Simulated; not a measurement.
**WOF2 (quintet): geometry optimisation**

Where does this start of WOF2 (quintet) end when it is relaxed?

The runs use an electronic-structure code, Gaussian basis; UKS PBE0/def2-TZVP.

## (1) Starting geometry

4 atoms, charge 0, spin multiplicity 5.

Atoms are counted from 1 here; the program's logs count them from 0.

Bond lengths: W1–O2 1.904 Å, W1–F3 1.907 Å, W1–F4 1.907 Å. Angles: O2–W1–F3 116.3°, O2–W1–F4 116.3°, F3–W1–F4 127.4°.

The start was built by rule and, where that kept it together, relaxed with GFN2-xTB. Sticks and bond lists go by distance. No spin-orbit coupling is included. Elements past krypton take def2 core potentials. 

## (2) Relaxation

Contents of in.yaml:

```yaml
crystal:
  periodic: [false, false, false]
  atoms:
    - {symbol: W, position_ang: [0.006885, 0.000080, 0.000105]}
    - {symbol: O, position_ang: [1.910999, 0.022072, 0.029106]}
    - {symbol: F, position_ang: [-0.857671, 1.699230, -0.015774]}
    - {symbol: F, position_ang: [-0.818286, -1.718587, -0.009753]}
basis:
  gaussian: {orbitals: def2-TZVP}
magnetization: {spin_polarized: true, initial_magnetization: 4}
hamiltonian: {xc: pbe0}
relax: {f_tol: 0.004, max_steps: 80}
```

Started as:

```
$ dft run in.yaml --threads 1 --pin off --events-out ev --progress --plain --max-ram 2176MiB
```

Standard output (excerpt; [...] marks lines left out):

```text
Functional definition: PBE0
  name "PBE0"
  cite "Adamo & Barone, J. Chem. Phys. 110, 6158 (1999) doi:10.1063/1.478522"
  cite "Perdew, Burke & Ernzerhof, Phys. Rev. Lett. 77, 3865 (1996) doi:10.1103/PhysRevLett.77.3865"
  parent pbe
[...]
863 factors; their error is unknown
[...]
mean field -9301.73325212 eV, -341.8323920742 hartree, gradient 1.0e-7 eV, S^2 6.007264; 3 other end points of the search recorded, 0 dependent functions left out
[...]
reference -9301.73328564 eV, -341.8323933059 hartree; 22, 18 occupied and 111, 115 virtual orbitals, 863 factors
relax step   1: F+E_penalty+E_count = -9301.73325212 eV  Δ(F+E_penalty+E_count) = +0.000e0 eV  max|allowed force component| = 1.903e0 eV/Å  Δτ_max = 0.0000 Å  (204 SCF iters, accepted)
[...]
relax step   4: F+E_penalty+E_count = -9301.81195336 eV  Δ(F+E_penalty+E_count) = -3.950e-4 eV  max|allowed force component| = 6.692e-3 eV/Å  Δτ_max = 0.0109 Å  (51 SCF iters, accepted)
[...]
relax step   5: F+E_penalty+E_count = -9301.81195398 eV  Δ(F+E_penalty+E_count) = -6.128e-7 eV  max|allowed force component| = 3.289e-4 eV/Å  Δτ_max = 0.0002 Å  (41 SCF iters, accepted)
863 factors; their error is unknown
[...]
mean field -9301.81195398 eV, -341.8352843141 hartree, gradient 4.5e-6 eV, S^2 6.007129; 4 other end points of the search recorded, 0 dependent functions left out
[...]
reference -9301.81198793 eV, -341.8352855619 hartree; 22, 18 occupied and 111, 115 virtual orbitals, 863 factors
Total energy: -9301.81198793 eV, -341.8352855619 hartree
Atom 0 at     0.031423     0.000363     0.000479 Å, force     0.000218     0.000003     0.000003 eV/Å
Atom 1 at     1.991593     0.023003     0.030334 Å, force     0.000176     0.000002     0.000003 eV/Å
Atom 2 at    -0.909290     1.616391    -0.016430 Å, force    -0.000200     0.000324    -0.000004 eV/Å
Atom 3 at    -0.871800    -1.636962    -0.010699 Å, force    -0.000193    -0.000329    -0.000002 eV/Å
Dipole moment:     0.014047     0.000162     0.000214 e Å
```

Run time: 65 s. Hardware: 1 thread of AMD EPYC 9R14, shared host; peak memory 0.43 GiB.

Step by step:

```tsv
step	energy from step 1 (eV)	largest force component (eV/Å)
1	0.0000	1.9025
2	-0.0699	0.1976
3	-0.0783	0.0410
4	-0.0787	0.0067
5	-0.0787	0.0003
```

Bonds that changed most:

```tsv
bond	before (Å)	after (Å)	change (Å)
W1–O2	1.904	1.961	+0.056
W1–F4	1.907	1.870	-0.037
W1–F3	1.907	1.870	-0.037
```

Mulliken charges at the end point, from the report:

```tsv
atom	value (e)
W1	1.14
O2	-0.34
F3	-0.40
F4	-0.40
```

At the end: Bond lengths: W1–O2 1.961 Å, W1–F3 1.870 Å, W1–F4 1.870 Å. Angles: O2–W1–F3 119.5°, O2–W1–F4 119.5°, F3–W1–F4 120.9°.

## (3) What came out

| quantity | value |
| --- | --- |
| steps | 5 |
| energy gained | 0.079 eV |
| shift from the start (rms) | 0.081 Å |
| total energy | -9301.8120 eV |
| dipole moment | 0.07 D |
| ⟨S²⟩ | 6.007 |

**Reading.** The bonds of the start are those of the end. W1–O2 went from 1.904 to 1.961 Å. No vibrations were run, so this is a stationary point, not a proven minimum, and this spin need not be the ground state's.
